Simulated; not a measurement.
# BaTiO3: one crystal by all-electron and frozen-core methods

Does the method matter for BaTiO3? The same cell, functional and mesh are run with all-electron LAPW, PAW on the default files and all-electron PAW on datasets made for the crystal.

Method: DFT PBE, scalar-relativistic.

## (1) The system as given

The structure is cubic, space group Pm-3m (No. 221). Conventional cell: a = 4.007 Å, b = 4.007 Å, c = 4.007 Å, α = 90.00°, β = 90.00°, γ = 90.00°. Around Ba (site symmetry m-3m) lie 12 O at 2.83 Å. Around Ti (site symmetry m-3m) lie 6 O at 2.00 Å. O (site symmetry 4/mmm) is surrounded by 2 Ti at 2.00 Å and 4 Ba at 2.83 Å.

Coordinates:

```xyz
5
Lattice="4.0073 0.0000 0.0000 0.0000 4.0073 0.0000 0.0000 0.0000 4.0073" Properties=species:S:1:pos:R:3 pbc="T T T"
Ba    2.0036    2.0036    2.0036
Ti    0.0000    0.0000    0.0000
O     2.0036    0.0000    0.0000
O     0.0000    2.0036    0.0000
O     0.0000    0.0000    2.0036
```

Structure: COD 1507757, as refined from experiment and not relaxed.

Atoms are numbered in the order of the input: Ba1, Ti2, O3, O4, O5.

## (2) All-electron LAPW

Input file input.yaml:

```yaml
crystal:
  lattice:
    - [4.0073, 0.0, 0.0]
    - [0.0, 4.0073, 0.0]
    - [0.0, 0.0, 4.0073]
  atoms:
    - { symbol: Ba, position: [0.5, 0.5, 0.5] }
    - { symbol: Ti, position: [0.0, 0.0, 0.0] }
    - { symbol: O, position: [0.5, 0.0, 0.0] }
    - { symbol: O, position: [0.0, 0.5, 0.0] }
    - { symbol: O, position: [0.0, 0.0, 0.5] }
kpoints:
  mp_grid: { grid: [9, 9, 9] }
  band_path:
    path:
      - [0.0, 0.0, 0.0]
      - [0.0, 0.5, 0.0]
      - [0.5, 0.5, 0.0]
      - [0.0, 0.0, 0.0]
      - [0.5, 0.5, 0.5]
      - [0.0, 0.5, 0.0]
      - [0.5, 0.5, 0.5]
      - [0.5, 0.5, 0.0]
    npoints: 8
scf:
  occupations: { method: fermi_dirac, width: 0.05 }
hamiltonian:
  xc: pbe
  pseudopotentials: { kind: all_electron, lapw: { basis_error: 0.001 } }
output:
  forces: true
  stress: true
  eigenvalues: true
  populations: true
  dos: { projected: true, de: 0.2, e_range: [-14, 8] }
```

Standard output:

```text
Ba: projections on atomic orbitals take those of the free atom 1s2 2s2 2p6 3s2 3p6 3d10 4s2 4p6 4d10 5s2 5p6 6s2, of charge +0.00 (hamiltonian.pseudopotentials.projection_atoms)
Ti: projections on atomic orbitals take those of the free atom 1s2 2s2 2p6 3s2 3p6 3d2 4s2, of charge +0.00 (hamiltonian.pseudopotentials.projection_atoms)
O: projections on atomic orbitals take those of the free atom 1s2 2s2 2p4, of charge +0.00 (hamiltonian.pseudopotentials.projection_atoms)
LAPW: plane waves up to 10.074 Å⁻¹, error target 1.0e-3 eV per atom; small_component_spin mean_spin; O in spheres of 0.933 Å, 8 of its electrons in bands, Dirac shells []; Ti in spheres of 1.070 Å, 20 of its electrons in bands, Dirac shells []; Ba in spheres of 1.154 Å, 28 of its electrons in bands, Dirac shells []
Engine: dft
Pseudopotentials: kind: all_electron
Pseudopotential: Ba, LAPW, valence charge 28, Koelling and Harmon's equation, gaussian nucleus
Pseudopotential: Ti, LAPW, valence charge 20, Koelling and Harmon's equation, gaussian nucleus
Pseudopotential: O, LAPW, valence charge 8, Koelling and Harmon's equation, gaussian nucleus
Functional definition: PBE
  parameter kappa = 0.804
  parameter beta = 0.06672455060314922
  exchange = pbe_x(kappa = kappa, mu = beta*pi^2/3)
  correlation = pbe_c(beta = beta)
Crystal: 5 atoms, lattice volume = 64.351 Å³
Basis set: ecut = 386.6338618002955 eV, 1141 PW (Γ), exchange–correlation at level 2
Bands: 44, of which v1, the nominal top of the filled ones, is band 36 counted from 1 (35 counted from 0)
Symmetry: 48 space group operations
Space group: Pm-3m (ITA 221), of the structure as read, at distance tolerance 4.0e-5 Å
k-points: 35 of 729
Non-local potential: Ba, projectors of the file, none
Non-local potential: Ti, projectors of the file, none
Non-local potential: O, projectors of the file, none
Initial density: superposition of atomic densities (chi_scale 0.1, normalization cell, long waves kept (reshape's long-wave potential 0.00 eV rms))
Initial wavefunctions: plane waves of lowest kinetic energy (no species holds an atomic orbital)
Functional: x = pbe(κ = 0.804, μ = 0.2195149727645171), c = pbe(β = 0.06672455060314922)
iter 1 solved again at ethr=1.88e-2 eV; its pass at ethr=1.00e-1 eV (dr2=1.35e1 eV) is discarded
SCF iter   1: F=—  HF=-250765.222276 eV  |F-HF|=—  |Δ(HF+E_count)|=         —  Δρ=1.33e-1  dr2=1.35e1  ethr=1.88e-2  ⟨swp⟩=2.0  Hψ=9927  notcnv=0
preconditioner: auto → Resta (q_TF=auto, 2.780 Å⁻¹)  ε∞=3.3  [insulator: Δε(μ)=6.103 eV  Ē_g=18.833 eV  σ=0.050 eV  W_gap=1.00  n_scr=26 (ndim 8)  ℏωp=28.5 eV  f_vac=0.000  D(μ)=0.00/eV (n_scr^D=0)  ε∞_Penn≈3.3]
SCF iter   2: F=—  HF=-250761.551915 eV  |F-HF|=—  |Δ(HF+E_count)|=    3.67e0  Δρ=1.02e-1  dr2=9.78e0  ethr=1.88e-2  ⟨swp⟩=3.0  Hψ=5300  notcnv=0
preconditioner: auto → Kerker (q_TF=auto, 2.780 Å⁻¹)  [metal: Δε(μ)=0.019 eV  Ē_g=12.090 eV  σ=0.050 eV  W_gap=0.09  n_scr=26 (ndim 8)  ℏωp=26.2 eV  f_vac=0.000  D(μ)=2.69/eV (n_scr^D=26)]
SCF iter   3: F=—  HF=-250759.320492 eV  |F-HF|=—  |Δ(HF+E_count)|=    2.23e0  Δρ=5.15e-2  dr2=2.15e0  ethr=1.36e-2  ⟨swp⟩=3.0  Hψ=4656  notcnv=0
SCF iter   4: F=—  HF=-250758.882284 eV  |F-HF|=—  |Δ(HF+E_count)|=   4.38e-1  Δρ=2.81e-2  dr2=6.43e-1  ethr=2.98e-3  ⟨swp⟩=2.0  Hψ=4976  notcnv=0
SCF iter   5: F=—  HF=-250758.928953 eV  |F-HF|=—  |Δ(HF+E_count)|=         —  Δρ=1.97e-2  dr2=3.87e-1  ethr=8.93e-4  ⟨swp⟩=3.0  Hψ=5264  notcnv=0
the basis was enlarged: its passes take 210.0 KiB over the memory plan, 2 of 2 planned eigensolver slots
SCF iter   6: F=—  HF=-250758.832060 eV  |F-HF|=—  |Δ(HF+E_count)|=   9.69e-2  Δρ=9.71e-3  dr2=9.55e-2  ethr=5.38e-4  ⟨swp⟩=2.0  Hψ=4736  notcnv=0
iter 7 solved again at ethr=9.14e-6 eV; its pass at ethr=1.33e-4 eV (dr2=6.58e-3 eV) is discarded
SCF iter   7: F=—  HF=-250758.805352 eV  |F-HF|=—  |Δ(HF+E_count)|=   2.67e-2  Δρ=2.19e-3  dr2=6.57e-3  ethr=9.14e-6  ⟨swp⟩=2.0  Hψ=8107  notcnv=0
SCF iter   8: F=—  HF=-250758.804175 eV  |F-HF|=—  |Δ(HF+E_count)|=   1.18e-3  Δρ=1.29e-3  dr2=1.94e-3  ethr=9.13e-6  ⟨swp⟩=2.0  Hψ=4839  notcnv=0
SCF iter   9: F=—  HF=-250758.803714 eV  |F-HF|=—  |Δ(HF+E_count)|=   4.61e-4  Δρ=4.11e-4  dr2=1.86e-4  ethr=2.70e-6  ⟨swp⟩=2.0  Hψ=4796  notcnv=0
SCF iter  10: F=—  HF=-250758.803658 eV  |F-HF|=—  |Δ(HF+E_count)|=   5.57e-5  Δρ=9.68e-5  dr2=9.99e-6  ethr=2.58e-7  ⟨swp⟩=2.0  Hψ=4796  notcnv=0
SCF iter  11: F=—  HF=-250758.803652 eV  |F-HF|=—  |Δ(HF+E_count)|=   6.69e-6  Δρ=1.56e-5  dr2=1.24e-7  ethr=1.39e-8  ⟨swp⟩=2.0  Hψ=4795  notcnv=0
SCF iter  12: F=-250758.803652 eV  HF=-250758.803652 eV  |F-HF|=3.70e-9  |Δ(HF+E_count)|=   4.61e-8  Δρ=5.03e-6  dr2=1.41e-8  ethr=1.72e-10  ⟨swp⟩=3.0  Hψ=5143  notcnv=0
SCF 1 converged in 12 iterations: F = -250758.803652 eV  dr2 = 1.41e-8
NSCF: frozen V_eff on 57 k-points
SCF converged after 12 iterations
Free energy (F): -250758.803652 eV
Harris-Foulkes:  -250758.803652 eV  (|F-HF|=3.70e-9)
Internal energy: -250758.803652 eV  (E = F + TS)
E sigma→0 (E₀):  -250758.803652 eV
Fermi energy:    13.119191 eV
--- Per-component energies (eV) ---
  E_band       = -8690.076391
  E_kinetic    = 265478.566305
  E_xc         = -7242.904396
  E_electrostatic = -508994.465561  (all electrons and nuclei)
  E_smearing   = -0.000000  (= −TS)
  E_closure    = 0.000000  (closes the sum)
  E_atoms      = -250719.731630  (free atoms, spherical and without spin; not in F)
  Σ components = -250758.803652   (vs F -250758.803652, Δ=0.00e0)
  Basis errors (estimates in eV, not in F): energy 5.1e-4 per atom: plane waves 4.7e-4 (2.6e-4 summed), levels above the bands 5.3e-68, relativity 7.1e-8, radial functions 3.9e-5, core shells 3.9e-8; eigenvalues (radial functions only) 8.2e-6; not estimated: angular momenta, meshes, grids; target (lapw.basis_error) 1.0e-3; muffin-tin radii O 0.933 Å, Ti 1.070 Å, Ba 1.154 Å
--- Forces (eV/Å), atoms counted from 1 ---
  atom   1  Ba     0.00000000    -0.00000000     0.00000000
  atom   2  Ti     0.00000000    -0.00000000     0.00000000
  atom   3  O     -0.00000000    -0.00000000     0.00000000
  atom   4  O      0.00000000    -0.00000000    -0.00000000
  atom   5  O      0.00000000     0.00000000     0.00000000
  max |Σ_I F_I| component: 4.29e-29 eV/Å
--- Stress (GPa, compression-positive) ---
        1.500801       0.000000       0.000000
        0.000000       1.500801      -0.000000
        0.000000      -0.000000       1.500801
  P = ⅓ Tr σ = 1.5008 GPa (15.008 kbar)
--- Band table (eV; the first three rows and the last of 35) ---
  k-point 0: bands = ["-519.1840", "-491.7197", "-491.7197", "-491.7197", "-426.4162", "-426.4162", "-426.4162", "-222.0269", "-159.1493", "-159.1493", "-159.1493", "-67.9385", "-67.9385", "-67.9365", "-67.9365", "-67.9365", "-44.3682", "-20.5887", "-20.5887", "-20.5887", "-12.4480", "-4.6357", "-3.9678", "-3.9678", "2.3608", "2.3608", "2.3608", "9.9322", "9.9322", "9.9322", "11.0933", "11.0933", "11.0933", "12.0866", "12.0866", "12.0866", "13.9951", "13.9951", "13.9951", "16.1373", "16.1373", "17.3662", "17.3662", "19.6291"]
  k-point 1: bands = ["-519.1840", "-491.7197", "-491.7197", "-491.7197", "-426.4162", "-426.4162", "-426.4162", "-222.0269", "-159.1493", "-159.1493", "-159.1493", "-67.9385", "-67.9384", "-67.9365", "-67.9365", "-67.9365", "-44.3681", "-20.5948", "-20.5885", "-20.5885", "-12.4344", "-4.6404", "-3.9641", "-3.9598", "2.3799", "2.3799", "2.4095", "9.7280", "9.9002", "9.9002", "10.9560", "10.9560", "10.9914", "11.7679", "11.9934", "11.9934", "14.0095", "14.2475", "14.2475", "16.1379", "16.4864", "17.5876", "17.5972", "19.9258"]
  k-point 2: bands = ["-519.1840", "-491.7197", "-491.7197", "-491.7197", "-426.4162", "-426.4162", "-426.4162", "-222.0269", "-159.1493", "-159.1493", "-159.1493", "-67.9385", "-67.9384", "-67.9365", "-67.9365", "-67.9365", "-44.3678", "-20.6101", "-20.5879", "-20.5879", "-12.3994", "-4.6856", "-3.9546", "-3.8999", "2.4290", "2.4290", "2.5313", "9.2179", "9.7942", "9.7942", "10.6871", "10.6871", "10.7538", "11.1525", "11.8080", "11.8080", "14.0464", "14.7937", "14.7937", "16.1394", "17.1748", "18.1535", "18.2241", "20.7040"]
  k-point 34: bands = ["-519.1840", "-491.7197", "-491.7197", "-491.7197", "-426.4162", "-426.4162", "-426.4162", "-222.0269", "-159.1493", "-159.1493", "-159.1493", "-67.9384", "-67.9384", "-67.9365", "-67.9365", "-67.9365", "-44.3654", "-20.6332", "-20.6331", "-20.6331", "-12.1920", "-3.7941", "-3.7448", "-3.7448", "1.6919", "1.6919", "1.7585", "7.8362", "8.4525", "8.4525", "9.7375", "9.8504", "9.8504", "12.1124", "12.1124", "12.1609", "16.3263", "16.3267", "16.3267", "19.1449", "19.1449", "19.1966", "19.8132", "19.8132"]
--- Löwdin populations: 5 sites ---
  site symbol       q [e]
     0     Ba     54.2097
     1     Ti     20.7646
     2      O      8.8909
     3      O      8.8909
     4      O      8.8909
  spilling = 0.003461 (of n_electrons = 102.000000)
```

Run time: 54 s. Hardware: 2 threads, shared host.

This run gives: pressure 1.50 GPa; gap 1.80 eV, indirect from R to Γ.

At the corners of the path (eV, zero at the valence-band top):

| point | band 33 | band 34 | band 35 | band 36 | band 37 | band 38 | band 39 |
| --- | --- | --- | --- | --- | --- | --- | --- |
| Γ | -1.10 | -0.11 | -0.11 | -0.11 | 1.80 | 1.80 | 1.80 |
| X | -1.81 | -1.81 | -0.67 | -0.67 | 1.92 | 3.51 | 3.51 |
| M | -1.69 | -0.84 | -0.84 | -0.05 | 3.53 | 3.53 | 3.95 |
| Γ | -1.10 | -0.11 | -0.11 | -0.11 | 1.80 | 1.80 | 1.80 |
| R | -2.34 | 0.00 | 0.00 | 0.00 | 4.19 | 4.19 | 4.19 |
| X | -1.81 | -1.81 | -0.67 | -0.67 | 1.92 | 3.51 | 3.51 |
| R | -2.34 | 0.00 | 0.00 | 0.00 | 4.19 | 4.19 | 4.19 |
| M | -1.69 | -0.84 | -0.84 | -0.05 | 3.53 | 3.53 | 3.95 |

States per cell, counted by energy window (eV from the valence-band top, on a grid of 0.20 eV):

| from | to | total | O 2p | Ti 3d | Ba 5p |
| --- | --- | --- | --- | --- | --- |
| -10 | -9 | 4.83 | 0.19 | 0.03 | 4.46 |
| -9 | -8 | 0.00 | 0.00 | 0.00 | 0.00 |
| -8 | -7 | 0.00 | 0.00 | 0.00 | 0.00 |
| -7 | -6 | 0.00 | 0.00 | 0.00 | 0.00 |
| -6 | -5 | 0.00 | 0.00 | 0.00 | 0.00 |
| -5 | -4 | 0.77 | 0.58 | 0.10 | 0.00 |
| -4 | -3 | 3.54 | 2.54 | 0.76 | 0.03 |
| -3 | -2 | 5.67 | 4.41 | 0.83 | 0.21 |
| -2 | -1 | 3.20 | 2.80 | 0.21 | 0.04 |
| -1 | 0 | 4.82 | 4.50 | 0.11 | 0.08 |
| 0 | 1 | 0.00 | 0.00 | 0.00 | 0.00 |
| 1 | 2 | 0.08 | 0.00 | 0.08 | 0.00 |
| 2 | 3 | 1.71 | 0.22 | 1.45 | 0.00 |
| 3 | 4 | 4.12 | 0.83 | 3.11 | 0.00 |
| 4 | 5 | 1.35 | 0.14 | 1.03 | 0.00 |
| 5 | 6 | 1.18 | 0.20 | 0.70 | 0.00 |

## (3) PAW on the default files

input.yaml: that of step 2 with these lines changed.

```diff
@@ -28,3 +28,3 @@
   xc: pbe
-  pseudopotentials: { kind: all_electron, lapw: { basis_error: 0.001 } }
+  pseudopotentials: { kind: paw }
 output:
@@ -33,3 +33,5 @@
   eigenvalues: true
+  efg: { contact_densities: true }
   populations: true
+  bader: true
   dos: { projected: true, de: 0.2, e_range: [-14, 8] }
```

Standard output:

```text
Ba: output.efg is read without spin–orbit coupling, which moves field gradients at and beside such atoms by some per cent and up to a factor of two; PAW files take it under magnetization.noncollinear and magnetization.spin_orbit
[... 1 set-up line as earlier in the session ...]
Pseudopotentials: kind: paw
Pseudopotential: Ba, paw, valence charge 10, recommended cutoff 420 eV (normal)
Pseudopotential: Ti, paw, valence charge 12, recommended cutoff 420 eV (normal)
Pseudopotential: O, paw, valence charge 6, recommended cutoff 420 eV (normal)
[... 5 set-up lines as earlier in the session ...]
Crystal: 5 atoms, lattice volume = 64.351 Å³
Basis set: ecut = 420 eV, 1237 PW (Γ), exchange–correlation on 54×54×54 points (8 copies of the dense FFT grid, shifted against one another)
Bands: 25, of which v1, the nominal top of the filled ones, is band 20 counted from 1 (19 counted from 0)
[... 2 set-up lines as earlier in the session ...]
k-points: 35 of 729
Non-local potential: Ba, projectors of the file, l = 0: 3, l = 1: 2, l = 2: 2, l = 3: 2
Non-local potential: Ti, projectors of the file, l = 0: 3, l = 1: 2, l = 2: 3, l = 3: 1
Non-local potential: O, projectors of the file, l = 0: 2, l = 1: 2, l = 2: 1
PAW form: soft (Blöchl's): semilocal exchange-correlation on the pseudo side does not see the compensation charge
PAW one-centre angular grid: Ba, 194 points (default); XC on 64 Gauss nodes
PAW one-centre angular grid: Ti, 590 points (default); XC on 64 Gauss nodes
PAW one-centre angular grid: O, 110 points (default); XC on 64 Gauss nodes
Initial density: superposition of atomic densities (neutral atoms: chi_scale 0, normalization atom), corrected by the library's trained network
Initial wavefunctions: pseudopotential atomic-orbital guess
[... 1 set-up line as earlier in the session ...]
SCF iter   1: F=—  HF=-10159.562829 eV  |F-HF|=—  |Δ(HF+E_count)|=         —  Δρ=1.60e-3  dr2=8.66e-4  ethr=1.77e-3  ⟨swp⟩=6.0  Hψ=4338  notcnv=0
preconditioner: auto → Resta (q_TF=auto, 2.520 Å⁻¹)  ε∞=5.9  [insulator: Δε(μ)=1.826 eV  Ē_g=11.804 eV  σ=0.050 eV  W_gap=1.00  n_scr=18 (ndim 8)  ℏωp=26.2 eV  f_vac=0.000  D(μ)=0.00/eV (n_scr^D=0)  ε∞_Penn≈5.9]
SCF iter   2: F=—  HF=-10159.563104 eV  |F-HF|=—  |Δ(HF+E_count)|=   2.76e-4  Δρ=7.73e-4  dr2=2.11e-4  ethr=2.17e-6  ⟨swp⟩=2.0  Hψ=1780  notcnv=0
SCF iter   3: F=—  HF=-10159.563236 eV  |F-HF|=—  |Δ(HF+E_count)|=   1.31e-4  Δρ=1.10e-4  dr2=1.36e-5  ethr=5.29e-7  ⟨swp⟩=2.7  Hψ=1420  notcnv=0  defer=2
SCF iter   4: F=—  HF=-10159.564007 eV  |F-HF|=—  |Δ(HF+E_count)|=   7.71e-4  Δρ=4.52e-5  dr2=1.06e-6  ethr=3.39e-8  ⟨swp⟩=2.1  Hψ=1518  notcnv=0  defer=2
iter 5 did not close the SCF: its close was put off for the readings that it lacked (scf_convergence_deferred on its scf_iter line)
SCF iter   5: F=-10159.564007 eV  HF=-10159.564007 eV  |F-HF|=3.06e-9  |Δ(HF+E_count)|=   7.75e-8  Δρ=8.47e-6  dr2=2.53e-8  ethr=2.64e-9  ⟨swp⟩=2.1  Hψ=1401  notcnv=0  defer=2
SCF iter   6: F=-10159.564007 eV  HF=-10159.564007 eV  |F-HF|=1.04e-9  |Δ(HF+E_count)|=   9.62e-9  Δρ=3.10e-6  dr2=2.85e-9  ethr=6.33e-11  ⟨swp⟩=5.2  Hψ=3841  notcnv=0
SCF 1 converged in 6 iterations: F = -10159.564007 eV  dr2 = 2.85e-9
NSCF: frozen V_eff on 57 k-points
SCF converged after 6 iterations
Free energy (F): -10159.564007 eV
Harris-Foulkes:  -10159.564007 eV  (|F-HF|=1.04e-9)
Internal energy: -10159.564007 eV  (E = F + TS)
E sigma→0 (E₀):  -10159.564007 eV
Fermi energy:    11.177102 eV
--- Per-component energies (eV) ---
  E_band       = -142.244470
  E_kinetic    = 969.499306
  E_local      = -2097.986024  (includes V_loc(G=0)·N_el)
  E_nonlocal   = 203.388473
  E_hartree    = 818.793478
  E_xc         = -491.413337
  E_vxc        = -546.067994  (∫ρ·V_xc dr)
  E_paw        = -6744.361351  (= ΣΔE_a)
  E_vpaw       = -308.673726  (= ΣTr[D̂ρ^β])
  E_aug_tail   = 0.007339  (compensation charges beyond the density's cutoff)
  E_ewald      = -2817.491890
  E_smearing   = -0.000000  (= −TS)
  E_closure    = -0.000000  (closes the sum)
  Σ components = -10159.564007   (vs F -10159.564007, Δ=0.00e0)
--- Forces (eV/Å), atoms counted from 1 ---
  atom   1  Ba     0.00000000     0.00000000     0.00000000
  atom   2  Ti    -0.00000000    -0.00000000    -0.00000000
  atom   3  O      0.00000000    -0.00000000     0.00000000
  atom   4  O      0.00000000    -0.00000000     0.00000000
  atom   5  O      0.00000000    -0.00000000     0.00000000
  max |Σ_I F_I| component: 2.56e-29 eV/Å
--- Stress (GPa, compression-positive) ---
        1.487149      -0.000000      -0.000000
       -0.000000       1.487149       0.000000
       -0.000000       0.000000       1.487149
  P = ⅓ Tr σ = 1.4871 GPa (14.871 kbar)
--- PAW observables at the nuclei: V_zz in 10²¹ V/m², potentials from the cell's mean, atoms counted from 1 ---
  atom   1  Ba V_zz =    -0.000000   η = 0.0000   by run symmetry: forbidden
            electrostatic potential = -9627.879777 V   contact ρ = 2065457.657672 e/Å³
  atom   2  Ti V_zz =    +0.000000   η = 0.0000   by run symmetry: forbidden
            electrostatic potential = -2530.007206 V   contact ρ = 56790.897574 e/Å³
  atom   3  O  V_zz =    +2.604793   η = 0.0000   by run symmetry: allowed
            electrostatic potential = -628.009086 V   contact ρ = 2157.423329 e/Å³
  atom   4  O  V_zz =    +2.604793   η = 0.0000   by run symmetry: allowed
            electrostatic potential = -628.009086 V   contact ρ = 2157.423329 e/Å³
  atom   5  O  V_zz =    +2.604793   η = 0.0000   by run symmetry: allowed
            electrostatic potential = -628.009086 V   contact ρ = 2157.423329 e/Å³
--- Band table (eV; the first three rows and the last of 35) ---
  k-point 0: bands = ["-46.3076", "-22.5263", "-22.5263", "-22.5263", "-14.3880", "-6.5811", "-5.9114", "-5.9114", "0.4193", "0.4193", "0.4193", "7.9908", "7.9908", "7.9908", "9.1497", "9.1497", "9.1497", "10.1431", "10.1431", "10.1431", "12.0561", "12.0561", "12.0561", "14.1979", "14.1979"]
  k-point 1: bands = ["-46.3075", "-22.5323", "-22.5261", "-22.5261", "-14.3743", "-6.5857", "-5.9077", "-5.9035", "0.4383", "0.4383", "0.4679", "7.7855", "7.9582", "7.9582", "9.0122", "9.0122", "9.0474", "9.8243", "10.0498", "10.0498", "12.0704", "12.3079", "12.3079", "14.1985", "14.5466"]
  k-point 2: bands = ["-46.3073", "-22.5473", "-22.5254", "-22.5254", "-14.3393", "-6.6308", "-5.8982", "-5.8436", "0.4876", "0.4876", "0.5897", "7.2751", "7.8518", "7.8518", "8.7435", "8.7435", "8.8099", "9.2091", "9.8647", "9.8647", "12.1072", "12.8530", "12.8530", "14.1999", "15.2342"]
  k-point 34: bands = ["-46.3052", "-22.5698", "-22.5697", "-22.5697", "-14.1316", "-5.7378", "-5.6884", "-5.6884", "-0.2499", "-0.2499", "-0.1833", "5.8937", "6.5079", "6.5079", "7.7943", "7.9071", "7.9071", "10.1672", "10.1672", "10.2157", "14.3826", "14.3830", "14.3830", "17.2036", "17.2036"]
--- Löwdin populations: 5 sites ---
  site symbol       q [e]
     0     Ba      8.2276
     1     Ti     10.7793
     2      O      6.8788
     3      O      6.8788
     4      O      6.8788
  spilling = 0.008918 (of n_electrons = 40.000000)
--- Bader charges: 5 sites ---
  site symbol  charge [e]  shift [e]
     0     Ba      1.5345     0.0000
     1     Ti      2.2186     0.0026
     2      O     -1.2510     0.0009
     3      O     -1.2510     0.0009
     4      O     -1.2510     0.0009
  estimated error of the sums over rays = 3.1e-4 e
```

It took 32 s on 2 threads, shared host.

In short: pressure 1.49 GPa; gap 1.80 eV, indirect from R to Γ; Vzz Ba1 0 (by symmetry or below 0.004), Ti2 0 (by symmetry or below 0.004), O3 2.60 (η = 0.00) (10²¹ V/m²).

| atom | Bader charge (e) | basin volume (Å³) |
| --- | --- | --- |
| Ba1 | +1.53 | 20.42 |
| Ti2 | +2.22 | 7.22 |
| O3 | -1.25 | 12.24 |

(Continued in part 2 of 2.)
